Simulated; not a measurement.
# C₅HF₈GaO₂: single points with varied inputs

Aim: run C₅HF₈GaO₂ under a spread of inputs, and see what each costs and gives.

The runs use an electronic-structure code, Gaussian basis; the settings change from run to run.

**1. The relaxed structure**

The structure was relaxed beforehand with PBE0-D4 in a triple-zeta def2 set.

SMILES `FC(F)(F)C1=CC(C(F)(F)F)=[O+][Ga-]([F])([F])[O]1`, 17 atoms, charge 0, spin multiplicity 1.

Atoms are counted from 1 here; the program's logs count them from 0.

Bond lengths: F1–C2 1.330 Å, C2–F3 1.328 Å, C2–F4 1.328 Å, C2–C5 1.538 Å, C5–C6 1.388 Å, C5–O16 1.261 Å, C6–C7 1.388 Å, C6–H17 1.077 Å, C7–C8 1.538 Å, C7–O12 1.261 Å, C8–F9 1.328 Å, C8–F10 1.330 Å, C8–F11 1.328 Å, O12–Ga13 1.905 Å, Ga13–F14 1.736 Å, Ga13–F15 1.736 Å, Ga13–O16 1.905 Å. Angles: F1–C2–F3 108.4°, F1–C2–F4 108.5°, F1–C2–C5 111.9°, F3–C2–F4 108.8°, F3–C2–C5 109.6°, F4–C2–C5 109.6°, C2–C5–C6 119.4°, C2–C5–O16 112.9°, C6–C5–O16 127.7°, C5–C6–C7 121.7°, C5–C6–H17 119.1°, C7–C6–H17 119.1°, C6–C7–C8 119.4°, C6–C7–O12 127.7°, C8–C7–O12 112.9°, C7–C8–F9 109.6°, C7–C8–F10 111.9°, C7–C8–F11 109.6° and more.

**2. r2SCANh/def2-mTZVPP**

Set apart from the defaults: charge +1, multiplicity 2, D3(BJ) with three-body dispersion.

The input, in.yaml:

```yaml
crystal:
  periodic: [false, false, false]
  atoms:
    - {symbol: F, position_ang: [-0.355505, 3.169110, 0.016837]}
    - {symbol: C, position_ang: [-1.337321, 2.308480, -0.237179]}
    - {symbol: F, position_ang: [-2.303631, 2.498844, 0.652973]}
    - {symbol: F, position_ang: [-1.815767, 2.562631, -1.449103]}
    - {symbol: C, position_ang: [-0.853110, 0.850754, -0.169205]}
    - {symbol: C, position_ang: [0.476238, 0.586676, 0.131686]}
    - {symbol: C, position_ang: [0.964804, -0.710824, 0.204481]}
    - {symbol: C, position_ang: [2.447334, -0.942345, 0.539933]}
    - {symbol: F, position_ang: [2.545312, -1.666616, 1.648181]}
    - {symbol: F, position_ang: [3.097874, 0.202708, 0.726486]}
    - {symbol: F, position_ang: [3.031366, -1.600263, -0.454257]}
    - {symbol: O, position_ang: [0.329974, -1.785136, 0.023778]}
    - {symbol: Ga, position_ang: [-1.524176, -1.870989, -0.406673]}
    - {symbol: F, position_ang: [-2.390573, -2.559936, 0.930670]}
    - {symbol: F, position_ang: [-1.708501, -2.472473, -2.024742]}
    - {symbol: O, position_ang: [-1.769927, 0.018520, -0.407286]}
    - {symbol: H, position_ang: [1.146507, 1.410459, 0.313619]}
basis:
  gaussian: {orbitals: def2-mTZVPP}
total_charge: 1
magnetization: {spin_polarized: true, initial_magnetization: 1}
hamiltonian: {xc: {name: r2SCANh}, dispersion: d3bjatm}
output: {forces: true}
```

Launch:

```
> dft run in.yaml --threads 11 --pin off --events-out ev --progress --plain --max-ram 174080MiB --backend cuda --devices 0, --max-vram 75GiB
```

Output:

```text
Functional definition: r2SCANh
  name "r2SCANh"
  cite "Bursch, Neugebauer, Ehlert & Grimme, J. Chem. Phys. 156, 134105 (2022) doi:10.1063/5.0086040"
  cite "Furness, Kaplan, Ning, Perdew & Sun, J. Phys. Chem. Lett. 11, 8208 (2020) doi:10.1021/acs.jpclett.0c02405"
  cite "Furness, Kaplan, Ning, Perdew & Sun, J. Phys. Chem. Lett. 11, 9248 (2020) doi:10.1021/acs.jpclett.0c03077"
  parent r2scan
  parameter a = 0.1
  parameter k0 = 0.174
  parameter k1 = 0.065
  parameter a1 = 4.9479
  exchange = (1 - a)*r2scan_x(k0 = k0, k1 = k1, a1 = a1) + a*exact_x
  correlation = r2scan_c
2885 factors; their error is unknown
mean field evaluation 1: about -83382.8045 eV, gradient 7.5e1 eV
mean field evaluation 2: about -83286.1535 eV, gradient 1.7e2 eV
mean field evaluation 4: about -83397.4800 eV, gradient 8.9e0 eV
mean field evaluation 8: about -83397.9425 eV, gradient 3.9e-1 eV
mean field evaluation 16: about -83398.0326 eV, gradient 8.7e-3 eV
mean field evaluation 32: about -83392.2904 eV, gradient 2.7e1 eV
mean field -83398.03256329 eV, -3064.8211674842 hartree, gradient 1.7e-5 eV, S^2 0.778425; 6 other end points of the search recorded, 0 dependent functions left out
the calculation of the forces begins
reference -83398.03257602 eV, -3064.8211679518 hartree; 75, 74 occupied and 301, 302 virtual orbitals, 2885 factors
Total energy: -83398.17947354 eV, -3064.8265663361 hartree
Atom 0 at    -0.355505     3.169110     0.016837 Å, force     0.268400    -0.351046     0.051542 eV/Å
Atom 1 at    -1.337321     2.308480    -0.237179 Å, force    -0.691522     1.415953    -0.117456 eV/Å
Atom 2 at    -2.303631     2.498844     0.652973 Å, force     0.203959    -0.406796    -0.009583 eV/Å
Atom 3 at    -1.815767     2.562631    -1.449103 Å, force     0.183437    -0.408055     0.073402 eV/Å
Atom 4 at    -0.853110     0.850754    -0.169205 Å, force    -3.065624     0.600906    -0.691174 eV/Å
Atom 5 at     0.476238     0.586676     0.131686 Å, force     0.569480     0.699052     0.156870 eV/Å
Atom 6 at     0.964804    -0.710824     0.204481 Å, force     1.119334    -2.991603     0.162452 eV/Å
Atom 7 at     2.447334    -0.942345     0.539933 Å, force     1.479177    -0.449689     0.329381 eV/Å
Atom 8 at     2.545312    -1.666616     1.648181 Å, force    -0.414891     0.125515    -0.136744 eV/Å
Atom 9 at     3.097874     0.202708     0.726486 Å, force    -0.383870     0.209047    -0.082332 eV/Å
Atom 10 at     3.031366    -1.600263    -0.454257 Å, force    -0.434618     0.122921    -0.052161 eV/Å
Atom 11 at     0.329974    -1.785136     0.023778 Å, force     0.631959     1.385055     0.191081 eV/Å
Atom 12 at    -1.524176    -1.870989    -0.406673 Å, force    -1.575971    -1.935974    -0.424638 eV/Å
Atom 13 at    -2.390573    -2.559936     0.930670 Å, force     0.436518     0.455829    -0.218996 eV/Å
Atom 14 at    -1.708501    -2.472473    -2.024742 Å, force     0.290380     0.437371     0.415002 eV/Å
Atom 15 at    -1.769927     0.018520    -0.407286 Å, force     1.215739     0.884769     0.308499 eV/Å
Atom 16 at     1.146507     1.410459     0.313619 Å, force     0.168111     0.206743     0.044856 eV/Å
Dipole moment:     0.649045     0.797440     0.174790 e Å
```

Run time: 9.5 s. Hardware: 1 × H100 with 11 threads of AMD EPYC 7R13, shared host; peak host memory 1.6 GiB.

Largest force 3.200 eV/Å, ⟨S²⟩ 0.778.

**3. LC-wPBE/6-31G**

This run has unrestricted orbitals.

in.yaml, as its differences from that of step 2:

```diff
@@ -21,6 +21,4 @@
 basis:
-  gaussian: {orbitals: def2-mTZVPP}
-total_charge: 1
-magnetization: {spin_polarized: true, initial_magnetization: 1}
-hamiltonian: {xc: {name: r2SCANh}, dispersion: d3bjatm}
-output: {forces: true}
+  gaussian: {orbitals: 6-31G}
+magnetization: {spin_polarized: true, initial_magnetization: 0}
+hamiltonian: {xc: {name: LC-wPBE}}
```

Launch:

```
> dft run in.yaml --threads 11 --pin off --events-out ev --progress --plain --max-ram 174080MiB --backend cpu
```

Output:

```text
Functional definition: LC-wPBE
  name "LC-wPBE"
  cite "Vydrov & Scuseria, J. Chem. Phys. 125, 234109 (2006) doi:10.1063/1.2409292"
  cite "Heyd & Scuseria, J. Chem. Phys. 120, 7274 (2004) doi:10.1063/1.1668634"
  cite "Ernzerhof & Perdew, J. Chem. Phys. 109, 3313 (1998) doi:10.1063/1.476928"
  cite "Perdew, Burke & Ernzerhof, Phys. Rev. Lett. 77, 3865 (1996) doi:10.1103/PhysRevLett.77.3865"
  parent pbe
  parameter omega = 0.4/bohr
  exchange = pbe_x_sr(omega) + exact_x_lr(omega)
  correlation = pbe_c
2183 factors; their error is unknown
715 factors; integrals over basis functions are off by at most 8.5e-6 eV
mean field evaluation 1: about -83354.3030 eV, gradient 6.4e1 eV
mean field evaluation 2: about -83352.9717 eV, gradient 7.5e1 eV
mean field evaluation 4: about -83369.5965 eV, gradient 3.4e0 eV
mean field evaluation 8: about -83369.6403 eV, gradient 8.5e-2 eV
mean field evaluation 16: about -83369.4561 eV, gradient 1.6e-4 eV
mean field -83369.45606428 eV, -3063.7710005154 hartree, gradient 2.8e-5 eV, S^2 0.000000; 1 other end points of the search recorded, 0 dependent functions left out
reference -83369.45606429 eV, -3063.7710005157 hartree; 75, 75 occupied and 91, 91 virtual orbitals, 2183 factors
Total energy: -83369.45606429 eV, -3063.7710005157 hartree
```

Wall time 4.2 s (11 threads of AMD EPYC 7R13, shared host); peak memory 1.3 GiB.

⟨S²⟩ 0.000.

**4. HF/aug-pcseg-2**

This run has charge +1, multiplicity 2, atoms shaken by 0.03 Å.

The input, in.yaml:

```yaml
crystal:
  periodic: [false, false, false]
  atoms:
    - {symbol: F, position_ang: [-0.348927, 3.187579, -0.016639]}
    - {symbol: C, position_ang: [-1.315232, 2.343423, -0.207348]}
    - {symbol: F, position_ang: [-2.284424, 2.465057, 0.646340]}
    - {symbol: F, position_ang: [-1.819361, 2.578526, -1.464027]}
    - {symbol: C, position_ang: [-0.811369, 0.855307, -0.147637]}
    - {symbol: C, position_ang: [0.467153, 0.582523, 0.155201]}
    - {symbol: C, position_ang: [0.970294, -0.727816, 0.195167]}
    - {symbol: C, position_ang: [2.457029, -0.954861, 0.491474]}
    - {symbol: F, position_ang: [2.558751, -1.655148, 1.633453]}
    - {symbol: F, position_ang: [3.089221, 0.216861, 0.739713]}
    - {symbol: F, position_ang: [2.979337, -1.611298, -0.440028]}
    - {symbol: O, position_ang: [0.343093, -1.820853, 0.078455]}
    - {symbol: Ga, position_ang: [-1.539112, -1.848512, -0.348882]}
    - {symbol: F, position_ang: [-2.429852, -2.602850, 0.938348]}
    - {symbol: F, position_ang: [-1.667069, -2.520462, -1.988597]}
    - {symbol: O, position_ang: [-1.748844, 0.014586, -0.398208]}
    - {symbol: H, position_ang: [1.141036, 1.442294, 0.317682]}
basis:
  gaussian: {orbitals: aug-pcseg-2}
total_charge: 1
magnetization: {spin_polarized: true, initial_magnetization: 1}
hamiltonian: {xc: {name: HF}}
```

Launch:

```
> dft run in.yaml --threads 11 --pin off --events-out ev --progress --plain --max-ram 174080MiB --backend cuda --devices 0, --max-vram 75GiB
```

Output:

```text
Functional definition: HF
  name "HF"
  cite "Fock, Z. Phys. 61, 126 (1930) doi:10.1007/BF01340294"
  parent pbe
  exchange = exact_x
  correlation = 0
4323 factors; their error is unknown
mean field evaluation 1: about -83211.2697 eV, gradient 6.3e1 eV
mean field evaluation 2: about -83219.0552 eV, gradient 4.6e1 eV
mean field evaluation 4: about -83225.3923 eV, gradient 4.4e0 eV
mean field evaluation 8: about -83225.9970 eV, gradient 2.0e0 eV
mean field evaluation 16: about -83228.2641 eV, gradient 5.8e-1 eV
mean field evaluation 32: about -83229.5634 eV, gradient 4.8e-1 eV
mean field evaluation 64: about -83222.8310 eV, gradient 1.2e1 eV
mean field evaluation 96: about -83227.1480 eV, gradient 8.5e-2 eV
mean field -83229.59332397 eV, -3058.6311396113 hartree, gradient 1.6e-5 eV, S^2 0.995468; 2 other end points of the search recorded, 1 dependent functions left out
reference -83229.59332397 eV, -3058.6311396113 hartree; 75, 74 occupied and 696, 697 virtual orbitals, 4323 factors
Total energy: -83229.59332397 eV, -3058.6311396113 hartree
```

Wall time 20 s (1 × H100 with 11 threads of AMD EPYC 7R13, shared host); peak host memory 1.7 GiB.

⟨S²⟩ 0.995. The spin excess of 0.25 shows a contaminated determinant.

**5. PBE0-DH/cc-pVTZ-DK**

Options: the search for lower states set to full.

The input, in.yaml:

```yaml
crystal:
  periodic: [false, false, false]
  atoms:
    - {symbol: F, position_ang: [-0.355505, 3.169110, 0.016837]}
    - {symbol: C, position_ang: [-1.337321, 2.308480, -0.237179]}
    - {symbol: F, position_ang: [-2.303631, 2.498844, 0.652973]}
    - {symbol: F, position_ang: [-1.815767, 2.562631, -1.449103]}
    - {symbol: C, position_ang: [-0.853110, 0.850754, -0.169205]}
    - {symbol: C, position_ang: [0.476238, 0.586676, 0.131686]}
    - {symbol: C, position_ang: [0.964804, -0.710824, 0.204481]}
    - {symbol: C, position_ang: [2.447334, -0.942345, 0.539933]}
    - {symbol: F, position_ang: [2.545312, -1.666616, 1.648181]}
    - {symbol: F, position_ang: [3.097874, 0.202708, 0.726486]}
    - {symbol: F, position_ang: [3.031366, -1.600263, -0.454257]}
    - {symbol: O, position_ang: [0.329974, -1.785136, 0.023778]}
    - {symbol: Ga, position_ang: [-1.524176, -1.870989, -0.406673]}
    - {symbol: F, position_ang: [-2.390573, -2.559936, 0.930670]}
    - {symbol: F, position_ang: [-1.708501, -2.472473, -2.024742]}
    - {symbol: O, position_ang: [-1.769927, 0.018520, -0.407286]}
    - {symbol: H, position_ang: [1.146507, 1.410459, 0.313619]}
basis:
  gaussian: {orbitals: cc-pVTZ-DK}
hamiltonian: {xc: {name: PBE0-DH}}
scf: {lower_state_search: full}
```

Same command.

Output:

```text
Functional definition: PBE0-DH
  name "PBE0-DH"
  cite "Brémond & Adamo, J. Chem. Phys. 135, 024106 (2011) doi:10.1063/1.3604569"
  cite "Perdew, Burke & Ernzerhof, Phys. Rev. Lett. 77, 3865 (1996) doi:10.1103/PhysRevLett.77.3865"
  parameter a = 1/2
  parameter c = 1/8
  exchange = (1 - a)*pbe_x + a*exact_x
  correlation = (1 - c)*pbe_c + c*(mp2_os + mp2_ss)
3194 factors; integrals over basis functions are off by at most 9.9e-4 eV
mean field evaluation 1: about -83898.4258 eV, gradient 8.5e1 eV
mean field evaluation 2: about -83898.7638 eV, gradient 8.5e1 eV
mean field evaluation 4: about -83909.2773 eV, gradient 7.6e0 eV
mean field evaluation 8: about -83909.4040 eV, gradient 1.2e0 eV
mean field evaluation 16: about -83909.4063 eV, gradient 5.8e-4 eV
mean field -83909.40630656 eV, -3083.6138059277 hartree, gradient 7.1e-6 eV, S^2 0.000000; 0 other end points of the search recorded, 0 dependent functions left out
24 core orbitals not correlated: weight in the atoms' cores, before any rotation towards them, 1.000 or more for the frozen orbitals, at most 0.000 for the correlated occupied ones
reference -83909.40633026 eV, -3083.6138067988 hartree; 51, 51 occupied and 432, 432 virtual orbitals, 3194 factors
second order -111.27104060 eV of doubles, -0.00000000 eV of singles
Total energy: -83923.31521034 eV, -3084.1249487138 hartree
Relativity: scalar
```

It took 6.5 s on 1 × H100 with 11 threads of AMD EPYC 7R13, shared host; peak host memory 2.7 GiB.

**6. PBEsol/cc-pVDZ**

This run has atoms shaken by 0.03 Å, a point charge of -1.00 e beside it.

The input, in.yaml:

```yaml
crystal:
  periodic: [false, false, false]
  atoms:
    - {symbol: F, position_ang: [-0.375555, 3.125387, 0.045391]}
    - {symbol: C, position_ang: [-1.306174, 2.327798, -0.247640]}
    - {symbol: F, position_ang: [-2.262781, 2.523438, 0.655635]}
    - {symbol: F, position_ang: [-1.817881, 2.603037, -1.440221]}
    - {symbol: C, position_ang: [-0.872445, 0.805776, -0.178173]}
    - {symbol: C, position_ang: [0.500196, 0.580475, 0.147981]}
    - {symbol: C, position_ang: [0.972840, -0.709641, 0.238708]}
    - {symbol: C, position_ang: [2.419817, -0.952286, 0.522582]}
    - {symbol: F, position_ang: [2.574007, -1.691589, 1.623250]}
    - {symbol: F, position_ang: [3.124563, 0.136846, 0.798500]}
    - {symbol: F, position_ang: [3.053873, -1.558935, -0.454551]}
    - {symbol: O, position_ang: [0.370734, -1.776954, 0.034346]}
    - {symbol: Ga, position_ang: [-1.515764, -1.844756, -0.376867]}
    - {symbol: F, position_ang: [-2.428205, -2.534273, 0.917148]}
    - {symbol: F, position_ang: [-1.663703, -2.462010, -2.072440]}
    - {symbol: O, position_ang: [-1.733369, 0.011860, -0.384228]}
    - {symbol: H, position_ang: [1.163342, 1.394946, 0.336735]}
basis:
  gaussian: {orbitals: cc-pVDZ, point_charges: [{charge: -1.00, position_ang: [6.372, -0.481, -0.503]}]}
hamiltonian: {xc: {name: PBEsol}}
output: {forces: true}
```

Launch:

```
> dft run in.yaml --threads 11 --pin off --events-out ev --progress --plain --max-ram 174080MiB --backend cpu
```

Output:

```text
Functional definition: PBEsol
  name "PBEsol"
  cite "Perdew et al., Phys. Rev. Lett. 100, 136406 (2008) doi:10.1103/PhysRevLett.100.136406"
  cite "Perdew, Burke & Ernzerhof, Phys. Rev. Lett. 77, 3865 (1996) doi:10.1103/PhysRevLett.77.3865"
  parent pbesol
  exchange = pbesol_x
  correlation = pbesol_c
2694 factors; their error is unknown
mean field evaluation 1: about -83224.5253 eV, gradient 8.5e1 eV
mean field evaluation 2: about -83194.4773 eV, gradient 1.6e2 eV
mean field evaluation 4: about -83236.8379 eV, gradient 9.6e0 eV
mean field evaluation 8: about -83237.0314 eV, gradient 2.2e-1 eV
mean field evaluation 16: about -83236.8796 eV, gradient 8.6e-4 eV
mean field -83236.87964881 eV, -3058.8989071105 hartree, gradient 6.9e-5 eV, S^2 0.000000; 0 other end points of the search recorded, 0 dependent functions left out
the calculation of the forces begins
reference -83236.87969464 eV, -3058.8989087947 hartree; 75, 75 occupied and 167, 167 virtual orbitals, 2694 factors
Total energy: -83236.87969464 eV, -3058.8989087947 hartree
Atom 0 at    -0.375555     3.125387     0.045391 Å, force     3.387428     2.499005     0.402707 eV/Å
Atom 1 at    -1.306174     2.327798    -0.247640 Å, force    -1.823893    -3.272812    -0.107287 eV/Å
Atom 2 at    -2.262781     2.523438     0.655635 Å, force    -1.367749    -0.096002     0.876470 eV/Å
Atom 3 at    -1.817881     2.603037    -1.440221 Å, force    -0.250158     0.220332    -1.084202 eV/Å
Atom 4 at    -0.872445     0.805776    -0.178173 Å, force     6.009090     5.616180     1.400711 eV/Å
Atom 5 at     0.500196     0.580475     0.147981 Å, force    -2.087117     0.002367    -0.308474 eV/Å
Atom 6 at     0.972840    -0.709641     0.238708 Å, force     1.479665     1.423667    -0.098949 eV/Å
Atom 7 at     2.419817    -0.952286     0.522582 Å, force     2.712135     0.272177     0.932460 eV/Å
Atom 8 at     2.574007    -1.691589     1.623250 Å, force    -0.838503    -1.215559     0.927435 eV/Å
Atom 9 at     3.124563     0.136846     0.798500 Å, force    -0.275707     1.741425    -0.183342 eV/Å
Atom 10 at     3.053873    -1.558935    -0.454551 Å, force    -0.388065    -0.700931    -1.191564 eV/Å
Atom 11 at     0.370734    -1.776954     0.034346 Å, force    -2.132160    -2.686443    -0.398927 eV/Å
Atom 12 at    -1.515764    -1.844756    -0.376867 Å, force     0.900097    -1.029219    -1.849388 eV/Å
Atom 13 at    -2.428205    -2.534273     0.917148 Å, force    -0.571944    -0.394313     0.746573 eV/Å
Atom 14 at    -1.663703    -2.462010    -2.072440 Å, force    -0.018907     0.391798     1.070208 eV/Å
Atom 15 at    -1.733369     0.011860    -0.384228 Å, force    -5.331960    -3.654933    -1.292861 eV/Å
Atom 16 at     1.163342     1.394946     0.336735 Å, force     0.686064     0.867852     0.147241 eV/Å
Dipole moment:     0.699734     0.618328     0.123133 e Å
```

It took 2.5 s on 11 threads of AMD EPYC 7R13, shared host; peak memory 1.3 GiB.

Largest force 8.343 eV/Å, dipole 4.52 D.

**7. B97M-V/aug-cc-pVTZ**

Set apart from the defaults: density fitting with def2-universal-jkfit.

The input, in.yaml:

```yaml
crystal:
  periodic: [false, false, false]
  atoms:
    - {symbol: F, position_ang: [-0.355505, 3.169110, 0.016837]}
    - {symbol: C, position_ang: [-1.337321, 2.308480, -0.237179]}
    - {symbol: F, position_ang: [-2.303631, 2.498844, 0.652973]}
    - {symbol: F, position_ang: [-1.815767, 2.562631, -1.449103]}
    - {symbol: C, position_ang: [-0.853110, 0.850754, -0.169205]}
    - {symbol: C, position_ang: [0.476238, 0.586676, 0.131686]}
    - {symbol: C, position_ang: [0.964804, -0.710824, 0.204481]}
    - {symbol: C, position_ang: [2.447334, -0.942345, 0.539933]}
    - {symbol: F, position_ang: [2.545312, -1.666616, 1.648181]}
    - {symbol: F, position_ang: [3.097874, 0.202708, 0.726486]}
    - {symbol: F, position_ang: [3.031366, -1.600263, -0.454257]}
    - {symbol: O, position_ang: [0.329974, -1.785136, 0.023778]}
    - {symbol: Ga, position_ang: [-1.524176, -1.870989, -0.406673]}
    - {symbol: F, position_ang: [-2.390573, -2.559936, 0.930670]}
    - {symbol: F, position_ang: [-1.708501, -2.472473, -2.024742]}
    - {symbol: O, position_ang: [-1.769927, 0.018520, -0.407286]}
    - {symbol: H, position_ang: [1.146507, 1.410459, 0.313619]}
basis:
  gaussian: {orbitals: aug-cc-pVTZ, fitting: {mean_field: def2-universal-jkfit}}
hamiltonian: {xc: {name: B97M-V}}
```

Launch:

```
> dft run in.yaml --threads 11 --pin off --events-out ev --progress --plain --max-ram 174080MiB --backend cuda --devices 0, --max-vram 75GiB
```

Output:

```text
Functional definition: B97M-V
  name "B97M-V"
  cite "Mardirossian & Head-Gordon, J. Chem. Phys. 142, 074111 (2015) doi:10.1063/1.4907719"
  cite "Becke, J. Chem. Phys. 107, 8554 (1997) doi:10.1063/1.475007"
  cite "Vydrov & Van Voorhis, J. Chem. Phys. 133, 244103 (2010) doi:10.1063/1.3521275"
  # Of w^i u^j: cxij and so on, Table III.
  parameter cx00 = 1.000
  parameter cx01 = 1.308
  parameter cx02 = 1.901
  parameter cx10 = 0.416
  parameter cx11 = 3.070
  parameter css00 = 1.000
  parameter css02 = -1.855
  parameter css10 = -5.668
  parameter css32 = -20.497
  parameter css42 = -20.364
  parameter cos00 = 1.000
  parameter cos01 = 1.573
  parameter cos03 = -6.298
  parameter cos10 = 2.535
  parameter cos32 = -6.427
  parameter b = 6.0
  parameter c = 0.01
  gx(w, u) = cx00 + cx01*u + cx02*u^2 + (cx10 + cx11*u)*w
  gss(w, u) = css00 + css02*u^2 + css10*w + (css32*w^3 + css42*w^4)*u^2
  gos(w, u) = cos00 + cos01*u + cos03*u^3 + cos10*w + cos32*w^3*u^2
  exchange = spin_sum(e_x_unif_s*gx(b97_w, b97_u_x))
  correlation = spin_sum(e_c_pw_mod_same_spin*gss(b97_w, b97_u_same))
      + integral(e_c_pw_mod_opposite_spin*gos(b97_w_opposite, b97_u_opposite)) + vv10(b, c)
1429 factors; integrals over basis functions are off by at most 9.0e-1 eV
mean field evaluation 1: about -83391.0861 eV, gradient 1.0e2 eV
mean field evaluation 2: about -83363.7785 eV, gradient 1.7e2 eV
mean field evaluation 4: about -83406.5772 eV, gradient 7.3e0 eV
mean field evaluation 8: about -83406.6828 eV, gradient 4.2e-1 eV
mean field evaluation 16: about -83406.6789 eV, gradient 7.1e-4 eV
mean field -83406.67887124 eV, -3065.1389134406 hartree, gradient 3.2e-5 eV, S^2 0.000000; 0 other end points of the search recorded, 0 dependent functions left out
reference -83406.67899886 eV, -3065.1389181306 hartree; 75, 75 occupied and 697, 697 virtual orbitals, 1429 factors
Total energy: -83406.67899886 eV, -3065.1389181306 hartree
```

It took 8.5 s on 1 × H100 with 11 threads of AMD EPYC 7R13, shared host; peak host memory 1.3 GiB.

[end of part 1 of 2]
